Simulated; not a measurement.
# Hg: candidate structures, part 2 of 3

2 trial structures of Hg are relaxed, then compared.

DFT PBEsol, scalar-relativistic, plane waves, PAW.

## (7) Relaxing cell and atoms (candidate B)


The input, input.yaml:

```yaml
crystal:
  lattice:
    - [-2.0584332789, 2.0584332789, 2.0584332789]
    - [2.0584332789, -2.0584332789, 2.0584332789]
    - [2.0584332789, 2.0584332789, -2.0584332789]
  atoms:
    - { symbol: Hg, position: [0.0, 0.0, 0.0] }
basis:
  ecutwfc: 420
kpoints:
  mp_grid: { grid: [18, 18, 18] }
hamiltonian:
  xc: pbesol
scf:
  occupations: { method: gaussian, width: 0.1 }
output:
  forces: true
  stress: true
  eigenvalues: true
relax:
  adjacent_minimum: "off"
  f_tol: 0.01
  max_steps: 80
  cell: { stress_tol: 0.05 }
```

Output:

```text
Warning: RAYON_NUM_THREADS=1 ignored (pool sized by the plan → 1); use --threads N
Engine: dft, x86_64-unknown-linux-gnu
Pseudopotentials: kind: paw
Pseudopotential: Hg, paw, valence charge 20, recommended cutoff 420 eV (normal), Hg.paw
Functional definition: PBEsol
  exchange = pbesol_x
  correlation = pbesol_c
Crystal: 1 atoms, lattice volume = 34.888 Å³
Basis set: ecut = 420 eV, 675 PW (Γ), exchange–correlation on 48×48×48 points (8 copies of the dense FFT grid, shifted against one another)
Bands: 14, of which v1, the nominal top of the filled ones, is band 10 counted from 1 (9 counted from 0)
Symmetry: 48 space group operations
Space group: Im-3m (ITA 229), of the structure as read, at distance tolerance 3.3e-5 Å
k-points: 195 of 5832
Non-local potential: Hg, projectors of the file, l = 0: 3, l = 1: 2, l = 2: 2, l = 3: 1
PAW form: soft (Blöchl's): semilocal exchange-correlation on the pseudo side does not see the compensation charge
PAW frozen core: Hg, regenerated for the run's functional, and the local potential with it (the file was generated under x = pbe(κ = 0.804, μ = 0.2195149727645171), c = pbe(β = 0.06672455060314922))
PAW one-centre angular grid: Hg, 590 points (default); XC on 64 Gauss nodes
Initial density: superposition of atomic densities (neutral atoms: chi_scale 0, normalization atom), corrected by the library's trained network
Initial wavefunctions: pseudopotential atomic-orbital guess
Functional: x = pbesol(κ = 0.804, μ = 0.12345679012345678), c = pbesol(β = 0.046)
SCF iter   1: F=—  HF=-13667.818449 eV  |F-HF|=—  |Δ(HF+E_count)|=         —  Δρ=1.59e-3  dr2=7.08e-4  ethr=1.77e-3  ⟨swp⟩=5.7  Hψ=14157  notcnv=0
preconditioner: auto → Kerker (q_TF=auto, 2.487 Å⁻¹)  [metal: Δε(μ)=0.057 eV  Ē_g=12.619 eV  σ=0.100 eV  W_gap=0.30  n_scr=12 (ndim 8)  ℏωp=21.8 eV  f_vac=0.000  D(μ)=0.18/eV (n_scr^D=0)]
SCF iter   2: F=—  HF=-13667.818648 eV  |F-HF|=—  |Δ(HF+E_count)|=   1.99e-4  Δρ=7.10e-4  dr2=9.71e-5  ethr=3.54e-6  ⟨swp⟩=2.1  Hψ=5484  notcnv=0
SCF iter   3: F=—  HF=-13667.818623 eV  |F-HF|=—  |Δ(HF+E_count)|=   2.58e-5  Δρ=1.97e-4  dr2=4.25e-6  ethr=4.86e-7  ⟨swp⟩=2.0  Hψ=3826  notcnv=0
SCF iter   4: F=—  HF=-13667.818624 eV  |F-HF|=—  |Δ(HF+E_count)|=   1.03e-6  Δρ=2.06e-5  dr2=1.03e-7  ethr=2.13e-8  ⟨swp⟩=2.3  Hψ=3994  notcnv=0
iter 5 did not close the SCF: its close was put off for the readings that it lacked (scf_convergence_deferred on its scf_iter line)
SCF iter   5: F=-13667.818624 eV  HF=-13667.818624 eV  |F-HF|=1.83e-9  |Δ(HF+E_count)|=   3.32e-9  Δρ=4.43e-6  dr2=9.75e-9  ethr=5.14e-10  ⟨swp⟩=2.3  Hψ=4090  notcnv=0
SCF iter   6: F=-13667.818624 eV  HF=-13667.818624 eV  |F-HF|=4.33e-10  |Δ(HF+E_count)|=   4.23e-9  Δρ=1.17e-6  dr2=6.46e-10  ethr=4.87e-11  ⟨swp⟩=2.2  Hψ=8966  notcnv=0
SCF 1 converged in 6 iterations: F = -13667.818624 eV  dr2 = 6.46e-10
relax step   1: F+E_penalty+E_count = -13667.81862354 eV  Δ(F+E_penalty+E_count) = +0.000e0 eV  max|allowed force component| = 0.000e0 eV/Å  Δτ_max = 0.0000 Å  P = -2.850 GPa  Ω = 34.888 Å³  (6 SCF iters, dr2 threshold 1.00e-7 eV, accepted)
Crystal: 1 atoms, lattice volume = 32.607 Å³
Basis set: ecut = 420 eV, 627 PW (Γ), exchange–correlation on 48×48×48 points (8 copies of the dense FFT grid, shifted against one another)
Initial density: handed on by an earlier stage of this run
Initial wavefunctions: those handed on with the density
iter 1 solved again at ethr=7.83e-6 eV; its pass at ethr=3.10e-3 eV (dr2=1.57e-3 eV) is discarded
SCF iter   1: F=—  HF=-13667.862156 eV  |F-HF|=—  |Δ(HF+E_count)|=         —  Δρ=1.91e-3  dr2=1.76e-3  ethr=7.83e-6  ⟨swp⟩=1.2  Hψ=18820  notcnv=0
preconditioner: auto → Kerker (q_TF=auto, 2.515 Å⁻¹)  [metal: Δε(μ)=0.087 eV  Ē_g=12.959 eV  σ=0.100 eV  W_gap=0.41  n_scr=12 (ndim 8)  ℏωp=22.5 eV  f_vac=0.000  D(μ)=0.20/eV (n_scr^D=0)]
SCF iter   2: F=—  HF=-13667.861827 eV  |F-HF|=—  |Δ(HF+E_count)|=   3.28e-4  Δρ=1.06e-3  dr2=5.85e-4  ethr=7.83e-6  ⟨swp⟩=1.0  Hψ=2776  notcnv=0
SCF iter   3: F=—  HF=-13667.861707 eV  |F-HF|=—  |Δ(HF+E_count)|=   1.21e-4  Δρ=3.32e-4  dr2=3.04e-5  ethr=2.93e-6  ⟨swp⟩=2.1  Hψ=3646  notcnv=0
SCF iter   4: F=—  HF=-13667.861722 eV  |F-HF|=—  |Δ(HF+E_count)|=   1.58e-5  Δρ=6.97e-5  dr2=2.26e-6  ethr=1.52e-7  ⟨swp⟩=2.8  Hψ=4431  notcnv=0
SCF iter   5: F=—  HF=-13667.861723 eV  |F-HF|=—  |Δ(HF+E_count)|=   9.94e-7  Δρ=1.96e-5  dr2=1.17e-7  ethr=1.13e-8  ⟨swp⟩=2.0  Hψ=3901  notcnv=0
SCF iter   6: F=-13667.861723 eV  HF=-13667.861723 eV  |F-HF|=6.26e-9  |Δ(HF+E_count)|=   6.87e-8  Δρ=6.29e-6  dr2=1.17e-8  ethr=5.00e-10  ⟨swp⟩=5.0  Hψ=12535  notcnv=0
SCF 2 converged in 6 iterations: F = -13667.861723 eV  dr2 = 1.17e-8
relax step   2: F+E_penalty+E_count = -13667.86172341 eV  Δ(F+E_penalty+E_count) = -4.310e-2 eV  max|allowed force component| = 0.000e0 eV/Å  Δτ_max = 0.0000 Å  P = -3.097 GPa  Ω = 32.607 Å³  energy of the carried Pulay correction = +4.160e-4 eV  (6 SCF iters, dr2 threshold 1.00e-7 eV, accepted)
Crystal: 1 atoms, lattice volume = 27.969 Å³
Basis set: ecut = 420 eV, 555 PW (Γ), exchange–correlation on 48×48×48 points (8 copies of the dense FFT grid, shifted against one another)
iter 1 solved again at ethr=5.57e-5 eV; its pass at ethr=3.10e-3 eV (dr2=1.11e-2 eV) is discarded
SCF iter   1: F=—  HF=-13667.960073 eV  |F-HF|=—  |Δ(HF+E_count)|=         —  Δρ=5.57e-3  dr2=1.21e-2  ethr=5.57e-5  ⟨swp⟩=1.0  Hψ=18882  notcnv=0
preconditioner: auto → Kerker (q_TF=auto, 2.580 Å⁻¹)  [metal: Δε(μ)=0.094 eV  Ē_g=13.819 eV  σ=0.100 eV  W_gap=0.48  n_scr=12 (ndim 8)  ℏωp=24.3 eV  f_vac=0.000  D(μ)=0.17/eV (n_scr^D=0)]
SCF iter   2: F=—  HF=-13667.957730 eV  |F-HF|=—  |Δ(HF+E_count)|=   2.34e-3  Δρ=3.08e-3  dr2=3.86e-3  ethr=5.57e-5  ⟨swp⟩=1.0  Hψ=2731  notcnv=0
SCF iter   3: F=—  HF=-13667.956832 eV  |F-HF|=—  |Δ(HF+E_count)|=   8.98e-4  Δρ=8.86e-4  dr2=1.68e-4  ethr=1.93e-5  ⟨swp⟩=2.1  Hψ=3625  notcnv=0
SCF iter   4: F=—  HF=-13667.956893 eV  |F-HF|=—  |Δ(HF+E_count)|=   6.03e-5  Δρ=1.53e-4  dr2=8.08e-6  ethr=8.40e-7  ⟨swp⟩=2.5  Hψ=4369  notcnv=0
SCF iter   5: F=—  HF=-13667.956897 eV  |F-HF|=—  |Δ(HF+E_count)|=   4.45e-6  Δρ=3.51e-5  dr2=2.60e-7  ethr=4.04e-8  ⟨swp⟩=2.0  Hψ=3898  notcnv=0
SCF iter   6: F=-13667.956897 eV  HF=-13667.956897 eV  |F-HF|=4.45e-9  |Δ(HF+E_count)|=   2.39e-7  Δρ=7.53e-6  dr2=1.23e-8  ethr=5.00e-10  ⟨swp⟩=5.0  Hψ=12688  notcnv=0
SCF 3 converged in 6 iterations: F = -13667.956897 eV  dr2 = 1.23e-8
relax step   3: F+E_penalty+E_count = -13667.95689727 eV  Δ(F+E_penalty+E_count) = -9.517e-2 eV  max|allowed force component| = 0.000e0 eV/Å  Δτ_max = 0.0000 Å  P = -3.103 GPa  Ω = 27.969 Å³  energy of the carried Pulay correction = +1.356e-3 eV  (6 SCF iters, dr2 threshold 1.00e-7 eV, accepted)
Crystal: 1 atoms, lattice volume = 23.793 Å³
Basis set: ecut = 420 eV, 459 PW (Γ), exchange–correlation on 48×48×48 points (8 copies of the dense FFT grid, shifted against one another)
iter 1 solved again at ethr=6.75e-5 eV; its pass at ethr=3.10e-3 eV (dr2=1.35e-2 eV) is discarded
SCF iter   1: F=—  HF=-13668.007501 eV  |F-HF|=—  |Δ(HF+E_count)|=         —  Δρ=6.76e-3  dr2=1.44e-2  ethr=6.75e-5  ⟨swp⟩=1.0  Hψ=18918  notcnv=0
preconditioner: auto → Kerker (q_TF=auto, 2.650 Å⁻¹)  [metal: Δε(μ)=0.048 eV  Ē_g=14.917 eV  σ=0.100 eV  W_gap=0.26  n_scr=12 (ndim 8)  ℏωp=26.4 eV  f_vac=0.000  D(μ)=0.33/eV (n_scr^D=0)]
SCF iter   2: F=—  HF=-13668.004326 eV  |F-HF|=—  |Δ(HF+E_count)|=   3.18e-3  Δρ=3.63e-3  dr2=4.27e-3  ethr=6.75e-5  ⟨swp⟩=1.0  Hψ=2742  notcnv=0
SCF iter   3: F=—  HF=-13668.003181 eV  |F-HF|=—  |Δ(HF+E_count)|=   1.14e-3  Δρ=9.88e-4  dr2=1.43e-4  ethr=2.13e-5  ⟨swp⟩=2.2  Hψ=3679  notcnv=0
SCF iter   4: F=—  HF=-13668.003222 eV  |F-HF|=—  |Δ(HF+E_count)|=   4.01e-5  Δρ=1.75e-4  dr2=9.16e-6  ethr=7.16e-7  ⟨swp⟩=2.4  Hψ=4420  notcnv=0
SCF iter   5: F=—  HF=-13668.003225 eV  |F-HF|=—  |Δ(HF+E_count)|=   3.13e-6  Δρ=4.15e-5  dr2=3.15e-7  ethr=4.58e-8  ⟨swp⟩=2.1  Hψ=3851  notcnv=0
SCF iter   6: F=-13668.003225 eV  HF=-13668.003225 eV  |F-HF|=2.14e-8  |Δ(HF+E_count)|=   6.96e-8  Δρ=1.23e-5  dr2=2.98e-8  ethr=5.00e-10  ⟨swp⟩=5.0  Hψ=12659  notcnv=0
SCF 4 converged in 6 iterations: F = -13668.003225 eV  dr2 = 2.98e-8
relax step   4: F+E_penalty+E_count = -13668.00322477 eV  Δ(F+E_penalty+E_count) = -4.633e-2 eV  max|allowed force component| = 0.000e0 eV/Å  Δτ_max = 0.0000 Å  P = +0.372 GPa  Ω = 23.793 Å³  energy of the carried Pulay correction = +2.329e-3 eV  (6 SCF iters, dr2 threshold 1.00e-7 eV, accepted)
Crystal: 1 atoms, lattice volume = 24.179 Å³
iter 1 solved again at ethr=7.53e-7 eV; its pass at ethr=3.10e-3 eV (dr2=1.51e-4 eV) is discarded
SCF iter   1: F=—  HF=-13668.003425 eV  |F-HF|=—  |Δ(HF+E_count)|=         —  Δρ=7.73e-4  dr2=1.93e-4  ethr=7.53e-7  ⟨swp⟩=2.1  Hψ=19177  notcnv=0
preconditioner: auto → Kerker (q_TF=auto, 2.643 Å⁻¹)  [metal: Δε(μ)=0.075 eV  Ē_g=14.893 eV  σ=0.100 eV  W_gap=0.40  n_scr=12 (ndim 8)  ℏωp=26.2 eV  f_vac=0.000  D(μ)=0.27/eV (n_scr^D=0)]
SCF iter   2: F=—  HF=-13668.003387 eV  |F-HF|=—  |Δ(HF+E_count)|=   3.81e-5  Δρ=4.15e-4  dr2=5.62e-5  ethr=7.53e-7  ⟨swp⟩=1.5  Hψ=3242  notcnv=0
SCF iter   3: F=—  HF=-13668.003368 eV  |F-HF|=—  |Δ(HF+E_count)|=   1.89e-5  Δρ=1.07e-4  dr2=2.40e-6  ethr=2.81e-7  ⟨swp⟩=2.5  Hψ=3752  notcnv=0
SCF iter   4: F=—  HF=-13668.003369 eV  |F-HF|=—  |Δ(HF+E_count)|=   4.80e-7  Δρ=2.60e-5  dr2=1.00e-7  ethr=5.00e-10  ⟨swp⟩=3.0  Hψ=10549  notcnv=0
SCF iter   5: F=-13668.003369 eV  HF=-13668.003369 eV  |F-HF|=1.27e-9  |Δ(HF+E_count)|=   2.95e-8  Δρ=6.47e-6  dr2=9.14e-9  ethr=5.00e-10  ⟨swp⟩=4.0  Hψ=8148  notcnv=0
SCF 5 converged in 5 iterations: F = -13668.003369 eV  dr2 = 9.14e-9
relax step   5: F+E_penalty+E_count = -13668.00336865 eV  Δ(F+E_penalty+E_count) = -1.439e-4 eV  max|allowed force component| = 0.000e0 eV/Å  Δτ_max = 0.0000 Å  P = -0.162 GPa  Ω = 24.179 Å³  energy of the carried Pulay correction = +2.234e-3 eV  (5 SCF iters, dr2 threshold 1.00e-7 eV, accepted)
Crystal: 1 atoms, lattice volume = 24.055 Å³
iter 1 solved again at ethr=3.83e-8 eV; its pass at ethr=3.10e-3 eV (dr2=7.67e-6 eV) is discarded
SCF iter   1: F=—  HF=-13668.003467 eV  |F-HF|=—  |Δ(HF+E_count)|=         —  Δρ=2.45e-4  dr2=1.92e-5  ethr=3.83e-8  ⟨swp⟩=2.3  Hψ=17750  notcnv=0
eigensolver tolerance schedule calibrated: the retry pair's looser diagonalisation under-reported the residual by θ = 0.60 (0.12/decade); ethr = c·dr2/N_el runs at the constant in force after the calibration composes with the one it found (an armed cap, an earlier calibration), c = 6.7e-2
preconditioner: auto → Kerker (q_TF=auto, 2.646 Å⁻¹)  [metal: Δε(μ)=0.077 eV  Ē_g=14.917 eV  σ=0.100 eV  W_gap=0.41  n_scr=12 (ndim 8)  ℏωp=26.2 eV  f_vac=0.000  D(μ)=0.29/eV (n_scr^D=0)]
SCF iter   2: F=—  HF=-13668.003463 eV  |F-HF|=—  |Δ(HF+E_count)|=   4.07e-6  Δρ=1.30e-4  dr2=5.47e-6  ethr=3.83e-8  ⟨swp⟩=2.4  Hψ=3806  notcnv=0
SCF iter   3: F=—  HF=-13668.003461 eV  |F-HF|=—  |Δ(HF+E_count)|=   1.52e-6  Δρ=3.39e-5  dr2=2.38e-7  ethr=1.83e-8  ⟨swp⟩=2.0  Hψ=3729  notcnv=0
SCF iter   4: F=-13668.003461 eV  HF=-13668.003461 eV  |F-HF|=1.25e-9  |Δ(HF+E_count)|=   4.11e-8  Δρ=8.04e-6  dr2=9.42e-9  ethr=2.18e-10  ⟨swp⟩=4.3  Hψ=9378  notcnv=0
SCF 6 converged in 4 iterations: F = -13668.003461 eV  dr2 = 9.42e-9
relax step   6: F+E_penalty+E_count = -13668.00346145 eV  Δ(F+E_penalty+E_count) = -9.279e-5 eV  max|allowed force component| = 0.000e0 eV/Å  Δτ_max = 0.0000 Å  P = +0.003 GPa  Ω = 24.055 Å³  energy of the carried Pulay correction = +2.264e-3 eV  (4 SCF iters, dr2 threshold 6.53e-8 eV, accepted)
Initial wavefunctions: pseudopotential atomic-orbital guess (no wavefunctions were taken with the density)
iter 1 solved again at ethr=5.25e-8 eV; its pass at ethr=3.10e-3 eV (dr2=1.05e-5 eV) is discarded
SCF iter   1: F=—  HF=-13668.002006 eV  |F-HF|=—  |Δ(HF+E_count)|=         —  Δρ=5.84e-4  dr2=1.07e-5  ethr=5.25e-8  ⟨swp⟩=3.2  Hψ=21251  notcnv=0
preconditioner: auto → Kerker (q_TF=auto, 2.646 Å⁻¹)  [metal: Δε(μ)=0.077 eV  Ē_g=14.921 eV  σ=0.100 eV  W_gap=0.41  n_scr=12 (ndim 8)  ℏωp=26.2 eV  f_vac=0.000  D(μ)=0.29/eV (n_scr^D=0)]
SCF iter   2: F=—  HF=-13668.002015 eV  |F-HF|=—  |Δ(HF+E_count)|=   9.48e-6  Δρ=3.01e-4  dr2=2.63e-6  ethr=5.25e-8  ⟨swp⟩=2.0  Hψ=4682  notcnv=0
SCF iter   3: F=—  HF=-13668.002017 eV  |F-HF|=—  |Δ(HF+E_count)|=   1.70e-6  Δρ=4.12e-5  dr2=9.72e-8  ethr=1.32e-8  ⟨swp⟩=2.7  Hψ=4691  notcnv=0
SCF iter   4: F=—  HF=-13668.002011 eV  |F-HF|=—  |Δ(HF+E_count)|=   5.99e-6  Δρ=3.71e-6  dr2=1.90e-9  ethr=4.86e-10  ⟨swp⟩=2.1  Hψ=3822  notcnv=0
SCF iter   5: F=—  HF=-13668.002011 eV  |F-HF|=—  |Δ(HF+E_count)|=   1.63e-9  Δρ=6.88e-7  dr2=1.08e-10  ethr=9.52e-12  ⟨swp⟩=2.6  Hψ=4444  notcnv=0
SCF iter   6: F=—  HF=-13668.002011 eV  |F-HF|=—  |Δ(HF+E_count)|=  4.37e-11  Δρ=2.28e-7  dr2=1.24e-11  ethr=1.00e-12  ⟨swp⟩=5.0  Hψ=10411  notcnv=0
SCF iter   7: F=-13668.002011 eV  HF=-13668.002011 eV  |F-HF|=1.82e-12  |Δ(HF+E_count)|=  1.82e-12  Δρ=1.33e-8  dr2=2.81e-14  ethr=1.00e-12  ⟨swp⟩=5.0  Hψ=9611  notcnv=0
SCF 7 converged in 7 iterations: F = -13668.002011 eV  dr2 = 2.81e-14
relax step   7: F+E_penalty+E_count = -13668.00201109 eV  Δ(F+E_penalty+E_count) = +1.450e-3 eV  max|allowed force component| = 0.000e0 eV/Å  Δτ_max = 0.0000 Å  P = -0.036 GPa  Ω = 24.055 Å³  stress off target by 3.63e-2 GPa  SCF on the basis re-selected at this cell (its energy is not comparable with the rows above)  (7 SCF iters)
basis re-selected at this cell: Δ(F+E_penalty+E_count) = +1.450e-3 eV, ΔP = -0.039 GPa vs the last step (what re-selecting the basis moved, of the pressure what is left beyond the Pulay correction that the steps carried, after the strain that the cell walked since its last selection, with what the two solves' SCF thresholds leave and, on support functions, any second-order correction that the steps lacked; it is no measure of the basis error at this ecutwfc). This SCF's stress stands 3.63e-2 GPa from its target on what of the cell is left free (relax.cell.stress_tol is 5.00e-2 GPa) and its largest allowed force component is 0.00e0 eV/Å (relax.f_tol is 1.00e-2 eV/Å): within both
SCF converged after 7 iterations
Free energy (F): -13668.002011 eV
Harris-Foulkes:  -13668.002011 eV  (|F-HF|=1.82e-12)
Internal energy: -13668.000568 eV  (E = F + TS)
E sigma→0 (E₀):  -13668.001290 eV
Entropy (-TS):   -0.001443 eV (-1.443 meV/atom)
Fermi energy:    14.144233 eV
--- Per-component energies (eV) ---
  E_band       = -395.790848
  E_kinetic    = 604.673513
  E_local      = -2524.879247  (includes V_loc(G=0)·N_el)
  E_nonlocal   = 76.248177
  E_hartree    = 1077.678408
  E_xc         = -219.099100
  E_vxc        = -261.864426  (∫ρ·V_xc dr)
  E_paw        = -9801.246855  (= ΣΔE_a)
  E_vpaw       = -445.326568  (= ΣTr[D̂ρ^β])
  E_aug_tail   = 0.000889  (compensation charges beyond the density's cutoff)
  E_ewald      = -2881.705006
  E_core_change = 0.328651  (= ΣΔE_core)
  E_smearing   = -0.001443  (= −TS)
  E_closure    = -0.000000  (closes the sum)
  Σ components = -13668.002011   (vs F -13668.002011, Δ=0.00e0)
--- Forces (eV/Å), atoms counted from 1 ---
  atom   1  Hg     0.00000000     0.00000000    -0.00000000
  max |Σ_I F_I| component: 3.31e-31 eV/Å
--- Stress (GPa, compression-positive) ---
       -0.036318       0.000000      -0.000000
        0.000000      -0.036318       0.000000
       -0.000000      -0.000000      -0.036318
  P = ⅓ Tr σ = -0.0363 GPa (-0.363 kbar)
--- Band table (eV; the first three rows and the last of 195) ---
  k-point 0: bands = ["-100.4500", "-48.8197", "-48.8197", "-48.8197", "5.3532", "7.2667", "7.2667", "7.2667", "8.1408", "8.1408", "28.6427", "28.6427", "28.6427", "30.2575"]
  k-point 1: bands = ["-100.4499", "-48.8208", "-48.8201", "-48.8197", "5.4359", "7.2526", "7.2724", "7.3056", "8.1253", "8.1415", "28.3193", "28.5913", "28.6807", "29.5118"]
  k-point 2: bands = ["-100.4498", "-48.8238", "-48.8213", "-48.8196", "5.6752", "7.2121", "7.2935", "7.4192", "8.0861", "8.1436", "26.7607", "28.1401", "28.7873", "28.9661"]
  k-point 194: bands = ["-100.4478", "-48.8482", "-48.8482", "-48.8482", "6.5644", "6.5644", "8.6222", "8.6222", "8.6222", "17.4110", "18.0378", "18.0378", "18.0378", "24.3122"]
--- Relaxed structure (6 steps of the walk, 6 accepted, 1 SCFs on fresh bases) ---
  F+E_penalty+E_count = -13668.00201109 eV   max|allowed force component| = 0.000e0 eV/Å   (the final SCF, on the basis selected at the relaxed cell)
  cell:  # Å, volume = 24.0545 Å³
    - [-1.8184953482473287, 1.8184953482473285, 1.8184953482473287]
    - [1.8184953482473287, -1.8184953482473285, 1.8184953482473287]
    - [1.8184953482473287, 1.8184953482473285, -1.8184953482473287]
  atoms:
    - { symbol: Hg, position: [0.0, 0.0, 0.0] }
```

It took 15 s on 1 thread of an x86-64 CPU, shared host; peak memory 0.41 GiB.

Step by step:

| step | E - E(step 1) (eV/cell) | largest force component (eV/Å) | pressure (GPa) | volume (Å³) |
| --- | --- | --- | --- | --- |
| 1 | 0.0000 | 0.0000 | -2.85 | 34.89 |
| 2 | -0.0431 | 0.0000 | -3.10 | 32.61 |
| 3 | -0.1383 | 0.0000 | -3.10 | 27.97 |
| 4 | -0.1846 | 0.0000 | 0.37 | 23.79 |
| 5 | -0.1847 | 0.0000 | -0.16 | 24.18 |
| 6 | -0.1848 | 0.0000 | 0.00 | 24.05 |
| 7 | -0.1834 | 0.0000 | -0.04 | 24.05 |

Step 1 is the start. Step 7 repeats the geometry before it on a plane-wave basis chosen anew for that cell, so its energy need not be comparable with the rows above.

Lengths and angles in the start's conventional setting:

|  | before | after | change |
| --- | --- | --- | --- |
| a (Å) | 4.117 | 3.637 | -11.7 % |
| b (Å) | 4.117 | 3.637 | -11.7 % |
| c (Å) | 4.117 | 3.637 | -11.7 % |
| volume (Å³/atom) | 34.89 | 24.05 | -31.1 % |
| shortest distance (Å) | 3.565 | 3.150 | -11.7 % |
| space group (0.01 Å) | Im-3m | Im-3m | same |

Forces and stress were held to the start's 48 operations: a distortion of lower symmetry was not tested.

(Part 2 of 3 ends here.)
